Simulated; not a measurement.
# SiGe2N: a trial structure relaxed, part 2 of 2

Where does this trial cell of SiGe2N go when cell and atoms are let free?

DFT PBE, scalar-relativistic, plane waves, PAW. Earlier steps stand in the parts before.

## Step 4: Final relaxation

The end of the coarse run is made exact in the group found at a tolerance of 0.06 Å and reduced to its primitive cell.

File input.yaml:

```yaml
crystal:
  lattice:
    - [4.8068612472, 0.0, 0.0]
    - [0.0, 4.8068612472, 0.0]
    - [0.0, 0.0, 2.6480165846]
  atoms:
    - { symbol: Si, position: [0.0, 0.0, 0.0] }
    - { symbol: Ge, position: [0.5, 0.0, 0.0] }
    - { symbol: Ge, position: [0.0, 0.5, 0.0] }
    - { symbol: "N", position: [0.5, 0.5, 0.5] }
basis:
  ecutwfc: 420
kpoints:
  mp_grid: { grid: [10, 10, 18] }
hamiltonian:
  xc: pbe
scf:
  occupations: { method: gaussian, width: 0.1 }
output:
  forces: true
  stress: true
  eigenvalues: true
  write_density: true
  write_potential: true
  elf: true
  volumetric_format: npy
relax:
  adjacent_minimum: "off"
  f_tol: 0.01
  max_steps: 80
  cell: { stress_tol: 0.05 }
```

On the command line:

```bash
$ dft run input.yaml --threads 1 --pin off --max-ram 2560MiB --backend cpu --events-out ev --progress --plain --runs-dir out
```

Log:

```text
Warning: RAYON_NUM_THREADS=1 ignored (pool sized by the plan → 1); use --threads N
[... 10 set-up lines as earlier in the session ...]
Crystal: 4 atoms, lattice volume = 61.185 Å³
Basis set: ecut = 420 eV, 1197 PW (Γ), exchange–correlation on 72×72×36 points (8 copies of the dense FFT grid, shifted against one another)
Bands: 23, of which v1, the nominal top of the filled ones, is band 19 counted from 1 (18 counted from 0)
[... 1 set-up line as earlier in the session ...]
Space group: P4/mmm (ITA 123), of the structure as read, at distance tolerance 3.9e-5 Å
k-points: 210 of 1800
[... 10 set-up lines as earlier in the session ...]
SCF iter   1: F=—  HF=-9605.308695 eV  |F-HF|=—  |Δ(HF+E_count)|=         —  Δρ=4.47e-3  dr2=8.08e-3  ethr=1.77e-3  ⟨swp⟩=5.5  Hψ=21663  notcnv=0
preconditioner: auto → Kerker (q_TF=auto, 2.509 Å⁻¹)  [metal: Δε(μ)=0.002 eV  Ē_g=18.672 eV  σ=0.100 eV  W_gap=0.01  n_scr=10 (ndim 8)  ℏωp=28.9 eV  f_vac=0.000  D(μ)=2.17/eV (n_scr^D=10)]
SCF iter   2: F=—  HF=-9605.306579 eV  |F-HF|=—  |Δ(HF+E_count)|=   2.12e-3  Δρ=2.43e-3  dr2=3.11e-3  ethr=2.18e-5  ⟨swp⟩=1.0  Hψ=6521  notcnv=0
SCF iter   3: F=—  HF=-9605.305902 eV  |F-HF|=—  |Δ(HF+E_count)|=   6.77e-4  Δρ=3.84e-4  dr2=1.02e-4  ethr=8.41e-6  ⟨swp⟩=2.0  Hψ=6022  notcnv=0
SCF iter   4: F=—  HF=-9605.305897 eV  |F-HF|=—  |Δ(HF+E_count)|=   4.99e-6  Δρ=1.71e-4  dr2=1.44e-5  ethr=2.75e-7  ⟨swp⟩=2.2  Hψ=5885  notcnv=0
SCF iter   5: F=—  HF=-9605.305895 eV  |F-HF|=—  |Δ(HF+E_count)|=   2.85e-6  Δρ=2.76e-5  dr2=4.08e-7  ethr=3.88e-8  ⟨swp⟩=2.6  Hψ=8690  notcnv=0
SCF iter   6: F=—  HF=-9605.305895 eV  |F-HF|=—  |Δ(HF+E_count)|=   2.48e-8  Δρ=1.50e-5  dr2=9.84e-8  ethr=2.70e-10  ⟨swp⟩=9.8  Hψ=34487  notcnv=0
SCF iter   7: F=-9605.305894 eV  HF=-9605.305894 eV  |F-HF|=8.90e-9  |Δ(HF+E_count)|=   9.25e-8  Δρ=3.18e-6  dr2=6.61e-9  ethr=2.66e-10  ⟨swp⟩=7.0  Hψ=26302  notcnv=0
SCF 1 converged in 7 iterations: F = -9605.305894 eV  dr2 = 6.61e-9
relax step   1: F+E_penalty+E_count = -9605.30589444 eV  Δ(F+E_penalty+E_count) = +0.000e0 eV  max|allowed force component| = 9.624e-29 eV/Å  Δτ_max = 0.0000 Å  P = -0.161 GPa  Ω = 61.185 Å³  (7 SCF iters, dr2 threshold 1.00e-7 eV, accepted)
Crystal: 4 atoms, lattice volume = 60.990 Å³
[... 2 set-up lines as earlier in the session ...]
iter 1 solved again at ethr=3.63e-6 eV; its pass at ethr=3.10e-3 eV (dr2=1.34e-3 eV) is discarded
SCF iter   1: F=—  HF=-9605.307769 eV  |F-HF|=—  |Δ(HF+E_count)|=         —  Δρ=9.85e-4  dr2=1.37e-3  ethr=3.63e-6  ⟨swp⟩=2.0  Hψ=25311  notcnv=0
preconditioner: auto → Kerker (q_TF=auto, 2.510 Å⁻¹)  [metal: Δε(μ)=0.007 eV  Ē_g=18.725 eV  σ=0.100 eV  W_gap=0.04  n_scr=10 (ndim 8)  ℏωp=28.9 eV  f_vac=0.000  D(μ)=2.14/eV (n_scr^D=10)]
SCF iter   2: F=—  HF=-9605.307631 eV  |F-HF|=—  |Δ(HF+E_count)|=   1.37e-4  Δρ=5.29e-4  dr2=4.36e-4  ethr=3.63e-6  ⟨swp⟩=1.0  Hψ=4830  notcnv=0
SCF iter   3: F=—  HF=-9605.307554 eV  |F-HF|=—  |Δ(HF+E_count)|=   7.68e-5  Δρ=6.95e-5  dr2=6.02e-6  ethr=1.18e-6  ⟨swp⟩=1.3  Hψ=4890  notcnv=0
SCF iter   4: F=—  HF=-9605.307553 eV  |F-HF|=—  |Δ(HF+E_count)|=   1.40e-6  Δρ=2.27e-5  dr2=3.61e-7  ethr=1.63e-8  ⟨swp⟩=2.0  Hψ=6355  notcnv=0
iter 5 did not close the SCF: its close was put off for the readings that it lacked (scf_convergence_deferred on its scf_iter line)
SCF iter   5: F=-9605.307553 eV  HF=-9605.307553 eV  |F-HF|=1.53e-7  |Δ(HF+E_count)|=   2.95e-8  Δρ=1.04e-5  dr2=4.24e-8  ethr=9.77e-10  ⟨swp⟩=2.0  Hψ=8719  notcnv=0
SCF iter   6: F=-9605.307553 eV  HF=-9605.307553 eV  |F-HF|=1.27e-11  |Δ(HF+E_count)|=   6.73e-8  Δρ=2.68e-6  dr2=4.06e-9  ethr=1.15e-10  ⟨swp⟩=5.0  Hψ=27382  notcnv=0
the search or the solves at the SCF's close seem to have found levels that the self-consistency loop had missed (the run counts 1). By its estimate they hold under 1e-12 electrons; where the run keeps them, the occupations were computed again with them
SCF 2 converged in 6 iterations: F = -9605.307553 eV  dr2 = 4.06e-9
relax step   2: F+E_penalty+E_count = -9605.30755294 eV  Δ(F+E_penalty+E_count) = -1.659e-3 eV  max|allowed force component| = 2.416e-30 eV/Å  Δτ_max = 0.0000 Å  P = +0.116 GPa  Ω = 60.990 Å³  energy of the carried Pulay correction = +1.964e-4 eV  (6 SCF iters, dr2 threshold 4.00e-7 eV, accepted)
Crystal: 4 atoms, lattice volume = 61.114 Å³
iter 1 solved again at ethr=2.46e-7 eV; its pass at ethr=3.10e-3 eV (dr2=9.08e-5 eV) is discarded
SCF iter   1: F=—  HF=-9605.307604 eV  |F-HF|=—  |Δ(HF+E_count)|=         —  Δρ=3.94e-4  dr2=1.07e-4  ethr=2.46e-7  ⟨swp⟩=2.0  Hψ=25118  notcnv=0
preconditioner: auto → Kerker (q_TF=auto, 2.509 Å⁻¹)  [metal: Δε(μ)=0.009 eV  Ē_g=18.717 eV  σ=0.100 eV  W_gap=0.05  n_scr=10 (ndim 8)  ℏωp=28.9 eV  f_vac=0.000  D(μ)=2.15/eV (n_scr^D=10)]
SCF iter   2: F=—  HF=-9605.307589 eV  |F-HF|=—  |Δ(HF+E_count)|=   1.53e-5  Δρ=2.35e-4  dr2=3.82e-5  ethr=2.46e-7  ⟨swp⟩=1.0  Hψ=4830  notcnv=0
SCF iter   3: F=—  HF=-9605.307576 eV  |F-HF|=—  |Δ(HF+E_count)|=   1.24e-5  Δρ=1.97e-5  dr2=2.72e-7  ethr=1.03e-7  ⟨swp⟩=2.0  Hψ=6161  notcnv=0
iter 4 did not close the SCF: its close was put off for the readings that it lacked (scf_convergence_deferred on its scf_iter line)
SCF iter   4: F=-9605.307576 eV  HF=-9605.307576 eV  |F-HF|=2.41e-9  |Δ(HF+E_count)|=   4.87e-8  Δρ=5.41e-6  dr2=1.36e-8  ethr=7.35e-10  ⟨swp⟩=2.0  Hψ=6483  notcnv=0
iter 5 did not close the SCF: its close was put off for the readings that it lacked (scf_convergence_deferred on its scf_iter line)
SCF iter   5: F=-9605.307576 eV  HF=-9605.307576 eV  |F-HF|=8.94e-9  |Δ(HF+E_count)|=   6.10e-9  Δρ=2.41e-6  dr2=2.41e-9  ethr=3.67e-11  ⟨swp⟩=2.0  Hψ=8668  notcnv=0
SCF iter   6: F=-9605.307576 eV  HF=-9605.307576 eV  |F-HF|=2.00e-11  |Δ(HF+E_count)|=   3.79e-9  Δρ=5.52e-7  dr2=1.53e-10  ethr=6.51e-12  ⟨swp⟩=4.3  Hψ=23960  notcnv=0
SCF 3 converged in 6 iterations: F = -9605.307576 eV  dr2 = 1.53e-10
relax step   3: F+E_penalty+E_count = -9605.30757609 eV  Δ(F+E_penalty+E_count) = -2.315e-5 eV  max|allowed force component| = 2.527e-30 eV/Å  Δτ_max = 0.0000 Å  P = -0.089 GPa  Ω = 61.114 Å³  energy of the carried Pulay correction = +4.544e-5 eV  (6 SCF iters, dr2 threshold 1.78e-7 eV, accepted)
Crystal: 4 atoms, lattice volume = 61.055 Å³
iter 1 solved again at ethr=2.34e-8 eV; its pass at ethr=3.10e-3 eV (dr2=8.66e-6 eV) is discarded
SCF iter   1: F=—  HF=-9605.307660 eV  |F-HF|=—  |Δ(HF+E_count)|=         —  Δρ=7.94e-5  dr2=9.55e-6  ethr=2.34e-8  ⟨swp⟩=2.5  Hψ=24832  notcnv=0
preconditioner: auto → Kerker (q_TF=auto, 2.510 Å⁻¹)  [metal: Δε(μ)=0.009 eV  Ē_g=18.720 eV  σ=0.100 eV  W_gap=0.05  n_scr=10 (ndim 8)  ℏωp=28.9 eV  f_vac=0.000  D(μ)=2.15/eV (n_scr^D=10)]
SCF iter   2: F=—  HF=-9605.307663 eV  |F-HF|=—  |Δ(HF+E_count)|=   3.09e-6  Δρ=4.71e-5  dr2=3.48e-6  ethr=2.34e-8  ⟨swp⟩=1.0  Hψ=4830  notcnv=0
SCF iter   3: F=—  HF=-9605.307662 eV  |F-HF|=—  |Δ(HF+E_count)|=   7.09e-7  Δρ=7.57e-6  dr2=6.39e-8  ethr=9.39e-9  ⟨swp⟩=1.9  Hψ=5560  notcnv=0
iter 4 did not close the SCF: its close was put off for the readings that it lacked (scf_convergence_deferred on its scf_iter line)
SCF iter   4: F=-9605.307662 eV  HF=-9605.307662 eV  |F-HF|=2.83e-9  |Δ(HF+E_count)|=   1.62e-8  Δρ=2.51e-6  dr2=3.34e-9  ethr=1.73e-10  ⟨swp⟩=2.6  Hψ=7816  notcnv=0
iter 5 did not close the SCF: its close was put off for the readings that it lacked (scf_convergence_deferred on its scf_iter line)
SCF iter   5: F=-9605.307662 eV  HF=-9605.307662 eV  |F-HF|=1.99e-9  |Δ(HF+E_count)|=  1.76e-10  Δρ=1.35e-6  dr2=6.76e-10  ethr=9.03e-12  ⟨swp⟩=2.0  Hψ=8710  notcnv=0
SCF iter   6: F=-9605.307662 eV  HF=-9605.307662 eV  |F-HF|=5.46e-12  |Δ(HF+E_count)|=  8.53e-10  Δρ=2.92e-7  dr2=4.33e-11  ethr=1.83e-12  ⟨swp⟩=4.0  Hψ=23796  notcnv=0
SCF 4 converged in 6 iterations: F = -9605.307662 eV  dr2 = 4.33e-11
relax step   4: F+E_penalty+E_count = -9605.30766187 eV  Δ(F+E_penalty+E_count) = -8.578e-5 eV  max|allowed force component| = 2.453e-30 eV/Å  Δτ_max = 0.0000 Å  P = +0.005 GPa  Ω = 61.055 Å³  energy of the carried Pulay correction = +1.128e-4 eV  (6 SCF iters, dr2 threshold 2.98e-8 eV, accepted)
Initial wavefunctions: pseudopotential atomic-orbital guess (no wavefunctions were taken with the density)
iter 1 solved again at ethr=3.36e-7 eV; its pass at ethr=3.10e-3 eV (dr2=1.24e-4 eV) is discarded
SCF iter   1: F=—  HF=-9605.307552 eV  |F-HF|=—  |Δ(HF+E_count)|=         —  Δρ=1.85e-5  dr2=2.01e-8  ethr=3.36e-7  ⟨swp⟩=2.5  Hψ=32439  notcnv=0
eigensolver tolerance schedule: the retry pair's looser diagonalisation over-reported the residual by 6180.59 of it (diagonalisation noise at 2.03 of the residual, at the tolerance the schedule requests for it); recorded, not acted on — ethr = c·dr2/N_el stays at c = 1.0e-1
SCF iter   2: F=—  HF=-9605.307556 eV  |F-HF|=—  |Δ(HF+E_count)|=   4.87e-6  Δρ=9.96e-6  dr2=5.11e-9  ethr=5.44e-11  ⟨swp⟩=2.9  Hψ=9515  notcnv=0
SCF iter   3: F=—  HF=-9605.307557 eV  |F-HF|=—  |Δ(HF+E_count)|=   5.75e-8  Δρ=1.06e-6  dr2=1.45e-10  ethr=1.38e-11  ⟨swp⟩=2.0  Hψ=6626  notcnv=0
iter 4 did not close the SCF: its close was put off for the readings that it lacked (scf_convergence_deferred on its scf_iter line)
SCF iter   4: F=-9605.307557 eV  HF=-9605.307557 eV  |F-HF|=3.64e-12  |Δ(HF+E_count)|=  5.44e-10  Δρ=2.60e-7  dr2=1.73e-11  ethr=1.00e-12  ⟨swp⟩=2.0  Hψ=8527  notcnv=0
iter 5 did not close the SCF: its close was put off for the readings that it lacked (scf_convergence_deferred on its scf_iter line)
SCF iter   5: F=-9605.307557 eV  HF=-9605.307557 eV  |F-HF|=1.09e-11  |Δ(HF+E_count)|=  1.46e-11  Δρ=1.61e-7  dr2=7.64e-12  ethr=1.00e-12  ⟨swp⟩=1.0  Hψ=4830  notcnv=0
iter 6 did not close the SCF: its close was put off for the readings that it lacked (scf_convergence_deferred on its scf_iter line)
SCF iter   6: F=-9605.307557 eV  HF=-9605.307557 eV  |F-HF|=1.82e-12  |Δ(HF+E_count)|=  3.64e-12  Δρ=3.10e-8  dr2=7.25e-13  ethr=1.00e-12  ⟨swp⟩=1.0  Hψ=4830  notcnv=0
iter 7 did not close the SCF: its close was put off for the readings that it lacked (scf_convergence_deferred on its scf_iter line)
SCF iter   7: F=-9605.307557 eV  HF=-9605.307557 eV  |F-HF|=1.82e-12  |Δ(HF+E_count)|=    0.00e0  Δρ=5.82e-9  dr2=1.64e-14  ethr=1.00e-12  ⟨swp⟩=1.0  Hψ=4830  notcnv=0
SCF iter   8: F=-9605.307557 eV  HF=-9605.307557 eV  |F-HF|=5.46e-12  |Δ(HF+E_count)|=    0.00e0  Δρ=1.36e-9  dr2=6.38e-16  ethr=1.00e-12  ⟨swp⟩=2.6  Hψ=14330  notcnv=0
SCF 5 converged in 8 iterations: F = -9605.307557 eV  dr2 = 6.38e-16
relax step   5: F+E_penalty+E_count = -9605.30755655 eV  Δ(F+E_penalty+E_count) = +1.053e-4 eV  max|allowed force component| = 2.687e-30 eV/Å  Δτ_max = 0.0000 Å  P = +0.001 GPa  Ω = 61.055 Å³  stress off target by 6.37e-3 GPa  SCF on the basis re-selected at this cell (its energy is not comparable with the rows above)  (8 SCF iters)
basis re-selected at this cell: Δ(F+E_penalty+E_count) = +1.053e-4 eV, ΔP = -0.003 GPa vs the last step (what re-selecting the basis moved, of the pressure what is left beyond the Pulay correction that the steps carried, after the strain that the cell walked since its last selection, with what the two solves' SCF thresholds leave and, on support functions, any second-order correction that the steps lacked; it is no measure of the basis error at this ecutwfc). This SCF's stress stands 6.37e-3 GPa from its target on what of the cell is left free (relax.cell.stress_tol is 5.00e-2 GPa) and its largest allowed force component is 2.69e-30 eV/Å (relax.f_tol is 1.00e-2 eV/Å): within both
SCF converged after 8 iterations
Free energy (F): -9605.307557 eV
Harris-Foulkes:  -9605.307557 eV  (|F-HF|=5.46e-12)
Internal energy: -9605.296814 eV  (E = F + TS)
E sigma→0 (E₀):  -9605.302185 eV
Entropy (-TS):   -0.010743 eV (-2.686 meV/atom)
Fermi energy:    9.834132 eV
--- Per-component energies (eV) ---
  E_band       = -228.734697
  E_kinetic    = 382.758211
  E_local      = -4791.836859  (includes V_loc(G=0)·N_el)
  E_nonlocal   = 905.230184
  E_hartree    = 2080.217189
  E_xc         = -264.669085
  E_vxc        = -249.814907  (∫ρ·V_xc dr)
  E_paw        = -4672.642069  (= ΣΔE_a)
  E_vpaw       = -635.506426  (= ΣTr[D̂ρ^β])
  E_aug_tail   = 0.000722  (compensation charges beyond the density's cutoff)
  E_ewald      = -3244.355107
  E_smearing   = -0.010743  (= −TS)
  E_closure    = -0.000000  (closes the sum)
  Σ components = -9605.307557   (vs F -9605.307557, Δ=0.00e0)
--- Forces (eV/Å), atoms counted from 1 ---
  atom   1  Si     0.00000000    -0.00000000     0.00000000
  atom   2  Ge    -0.00000000    -0.00000000     0.00000000
  atom   3  Ge    -0.00000000    -0.00000000    -0.00000000
  atom   4  N      0.00000000     0.00000000     0.00000000
  max |Σ_I F_I| component: 3.38e-30 eV/Å
--- Stress (GPa, compression-positive) ---
        0.005346       0.000000      -0.000000
        0.000000       0.005346      -0.000000
       -0.000000      -0.000000      -0.006366
  P = ⅓ Tr σ = 0.0014 GPa (0.014 kbar)
--- Band table (eV; the first three rows and the last of 210) ---
  k-point 0: bands = ["-15.1147", "-15.1022", "-14.9615", "-14.9485", "-14.9275", "-14.9237", "-14.9237", "-14.9023", "-14.8409", "-14.8409", "-4.7461", "-1.4398", "0.9209", "3.6664", "3.6664", "5.7507", "7.3542", "7.3542", "11.0500", "13.7263", "14.7540", "14.7540", "16.8086"]
  k-point 1: bands = ["-15.1071", "-15.0945", "-14.9607", "-14.9481", "-14.9268", "-14.9267", "-14.9267", "-14.9020", "-14.8439", "-14.8439", "-4.6934", "-1.3984", "0.9847", "3.7268", "3.7268", "5.8011", "7.4013", "7.4013", "10.8737", "13.7864", "14.7434", "14.7434", "15.6330"]
  k-point 2: bands = ["-15.0855", "-15.0725", "-14.9582", "-14.9469", "-14.9352", "-14.9352", "-14.9247", "-14.9012", "-14.8528", "-14.8528", "-4.5367", "-1.2755", "1.1764", "3.9072", "3.9072", "5.9489", "7.5394", "7.5394", "10.3791", "13.9202", "13.9665", "14.7046", "14.7046"]
  k-point 209: bands = ["-15.0299", "-15.0141", "-14.9509", "-14.9431", "-14.9431", "-14.9346", "-14.9166", "-14.9166", "-14.8260", "-14.8260", "-1.9815", "3.0023", "3.3180", "3.3180", "5.3090", "5.3090", "5.5113", "5.9126", "10.7857", "10.7857", "12.9635", "13.3067", "15.6436"]
--- Relaxed structure (4 steps of the walk, 4 accepted, 1 SCFs on fresh bases) ---
  F+E_penalty+E_count = -9605.30755655 eV   max|allowed force component| = 2.687e-30 eV/Å   (the final SCF, on the basis selected at the relaxed cell)
  cell:  # Å, volume = 61.0554 Å³
    - [4.8181119724534485, 5.645864820432959e-33, 1.1277045987236703e-32]
    - [5.645864820432959e-33, 4.8181119724534485, 5.168646077483489e-33]
    - [6.212329265150766e-33, 2.847317579860768e-33, 2.630087823641442]
  atoms:
    - { symbol: Si, position: [-7.456256433329274e-36, -1.7870897179780982e-35, -8.993718425391597e-36] }
    - { symbol: Ge, position: [0.5, 6.750285305910761e-35, 2.8419439960195833e-35] }
    - { symbol: Ge, position: [-6.262570677724596e-36, 0.5, -3.950843730798985e-36] }
    - { symbol: N, position: [0.5, 0.5, 0.5] }
```

Run time: 48 s. Hardware: 1 thread of Intel Xeon 6975P-C (Granite Rapids), shared host; peak memory 0.57 GiB.

Relaxation path:

| step | energy from step 1 (eV/cell) | largest force component (eV/Å) | pressure (GPa) | volume (Å³) |
| --- | --- | --- | --- | --- |
| 1 | 0.0000 | 0.0000 | -0.16 | 61.18 |
| 2 | -0.0017 | 0.0000 | 0.12 | 60.99 |
| 3 | -0.0017 | 0.0000 | -0.09 | 61.11 |
| 4 | -0.0018 | 0.0000 | 0.00 | 61.06 |
| 5 | -0.0017 | 0.0000 | 0.00 | 61.06 |

Step 1 is the start. Step 5 repeats the geometry before it on a plane-wave basis chosen anew for that cell, so its energy need not be comparable with the rows above.

|  | before | after | change |
| --- | --- | --- | --- |
| a (Å) | 4.807 | 4.818 | +0.2 % |
| b (Å) | 4.807 | 4.818 | +0.2 % |
| c (Å) | 2.648 | 2.630 | -0.7 % |
| volume (Å³/atom) | 15.30 | 15.26 | -0.2 % |
| shortest distance (Å) | 2.403 | 2.409 | +0.2 % |
| space group (0.01 Å) | P4/mmm | P4/mmm | same |

Forces and stress were held to the start's 16 operations: a distortion of lower symmetry was not tested.

Density in a lattice plane of the grid's cell (edges 4.82 and 4.82 Å, at 0.000 of the third edge), which holds Si and Ge.

Values in e/Å³, 12 rows by 12 columns:
```
 0.25  0.33  0.42  0.40  0.63  3.12  9.46  3.12  0.63  0.40  0.42  0.33
 0.50  0.42  0.29  0.22  0.27  0.47  0.66  0.47  0.27  0.22  0.29  0.42
 0.52  0.40  0.22  0.13  0.12  0.16  0.18  0.16  0.12  0.13  0.22  0.40
 0.97  0.63  0.27  0.12  0.09  0.11  0.11  0.11  0.09  0.12  0.27  0.63
12.14  3.12  0.47  0.16  0.11  0.12  0.14  0.12  0.11  0.16  0.47  3.12
50.69  9.46  0.66  0.18  0.11  0.14  0.16  0.14  0.11  0.18  0.66  9.46
12.14  3.12  0.47  0.16  0.11  0.12  0.14  0.12  0.11  0.16  0.47  3.12
 0.97  0.63  0.27  0.12  0.09  0.11  0.11  0.11  0.09  0.12  0.27  0.63
 0.52  0.40  0.22  0.13  0.12  0.16  0.18  0.16  0.12  0.13  0.22  0.40
 0.50  0.42  0.29  0.22  0.27  0.47  0.66  0.47  0.27  0.22  0.29  0.42
 0.25  0.33  0.42  0.40  0.63  3.12  9.46  3.12  0.63  0.40  0.42  0.33
 0.11  0.25  0.50  0.52  0.97 12.14 50.69 12.14  0.97  0.52  0.50  0.25
```
Columns run along the first of these edges and rows up along the second, over one cell in 12 and 12 even steps from the bottom left corner. Atoms in the plane (fractional): Si at (1.00, 1.00), Ge at (0.50, 0.00), Ge at (1.00, 0.50).

ELF in the same plane.

Values, 12 rows by 12 columns:
```
0.35 0.40 0.72 0.72 0.49 0.21 0.06 0.21 0.49 0.72 0.72 0.40
0.80 0.72 0.56 0.45 0.40 0.34 0.32 0.34 0.40 0.45 0.56 0.72
0.80 0.72 0.45 0.19 0.18 0.22 0.23 0.22 0.18 0.19 0.45 0.72
0.49 0.49 0.40 0.18 0.10 0.12 0.13 0.12 0.10 0.18 0.40 0.49
0.10 0.21 0.34 0.22 0.12 0.11 0.12 0.11 0.12 0.22 0.34 0.21
0.21 0.06 0.32 0.23 0.13 0.12 0.13 0.12 0.13 0.23 0.32 0.06
0.10 0.21 0.34 0.22 0.12 0.11 0.12 0.11 0.12 0.22 0.34 0.21
0.49 0.49 0.40 0.18 0.10 0.12 0.13 0.12 0.10 0.18 0.40 0.49
0.80 0.72 0.45 0.19 0.18 0.22 0.23 0.22 0.18 0.19 0.45 0.72
0.80 0.72 0.56 0.45 0.40 0.34 0.32 0.34 0.40 0.45 0.56 0.72
0.35 0.40 0.72 0.72 0.49 0.21 0.06 0.21 0.49 0.72 0.72 0.40
0.63 0.35 0.80 0.80 0.49 0.10 0.21 0.10 0.49 0.80 0.80 0.35
```
Columns run along the first of these edges and rows up along the second, over one cell in 12 and 12 even steps from the bottom left corner. Atoms in the plane (fractional): Si at (1.00, 1.00), Ge at (0.50, 0.00), Ge at (1.00, 0.50).

Both are smooth fields of the valence electrons: close to the nuclei they are not physical.


## Step 5: Changed: ecutwfc 600 eV

input.yaml, as its differences from that of step 4:

```diff
@@ -11,3 +11,3 @@
 basis:
-  ecutwfc: 420
+  ecutwfc: "600 eV"
 kpoints:
@@ -20,8 +20,4 @@
   forces: true
+  eigenvalues: true
   stress: true
-  eigenvalues: true
-  write_density: true
-  write_potential: true
-  elf: true
-  volumetric_format: npy
 relax:
```

On the command line:

```bash
$ dft run input.yaml --threads 1 --pin off --max-ram 2560MiB --backend cpu --events-out ev --progress --plain --runs-dir out
```

Log, cut to the lines that bear on the results:

```text
Warning: RAYON_NUM_THREADS=1 ignored (pool sized by the plan → 1); use --threads N
[...]
[... 5 set-up lines as earlier in the session ...]
[...]
Crystal: 4 atoms, lattice volume = 61.185 Å³
[...]
  cell:  # Å, volume = 61.0494 Å³
    - [4.81804683956886, 5.1759879042980966e-33, -7.518030658157802e-33]
    - [5.1759879042980966e-33, 4.81804683956886, 1.2334269048540143e-33]
    - [-4.012129317076537e-33, 6.794735133758651e-34, 2.6298991792870794]
  atoms:
    - { symbol: Si, position: [-5.388428943789732e-35, -7.977794705269122e-35, -3.988132592977201e-35] }
    - { symbol: Ge, position: [0.5, 4.910221006256265e-35, 3.7484184789736485e-35] }
    - { symbol: Ge, position: [-2.1733945511779932e-35, 0.5, -4.622043250008747e-35] }
    - { symbol: N, position: [0.5, 0.5, 0.5] }
```

It took 75 s on 1 thread of Intel Xeon 6975P-C (Granite Rapids), shared host; peak memory 0.73 GiB.

| run | ending | energy change | pressure (GPa) | gap (eV) | force (eV/Å) | cycles | time |
| --- | --- | --- | --- | --- | --- | --- | --- |
| step 4 | converged | 0 | 0.0 | 0.00 | 0.00 | - | 48 s |
| variant | converged | -1.9 meV/atom | 0.0 | 0.00 | 0.00 | - | 75 s |

Changing the cutoff moves the energy by -1.9 meV/atom. More plane waves (600 against 420 eV) lower the energy, so the reference carries about that much basis error.

## Step 6: Results

The summary covers parts 1 to 2. Changes of volume or cell count from the first structure of part 1.

```
                                                              quantity                                                                      value
                                symmetry at the end (tolerance 0.05 Å)                                               space group P4/mmm (No. 123)
                                                     conventional cell  a = 4.818 Å, b = 4.818 Å, c = 2.630 Å, α = 90.00°, β = 90.00°, γ = 90.00°
                                                                volume                                                              15.26 Å³/atom
energy over the elements (uncorrected; H, N, O, F and Cl as molecules)                                                              +1.12 eV/atom
                                                       gap on the mesh                                                               none (metal)
```

The space group P4/mmm (No. 123) is kept, and the volume per atom grows by 12.5 % from the first guess. The formation energy is positive, so the separate elements lie lower. No finished test with a distortion of lower symmetry is shown, so the end may be a saddle point. The final runs have no spin polarisation, so no magnetic state was tried and one may lie lower.
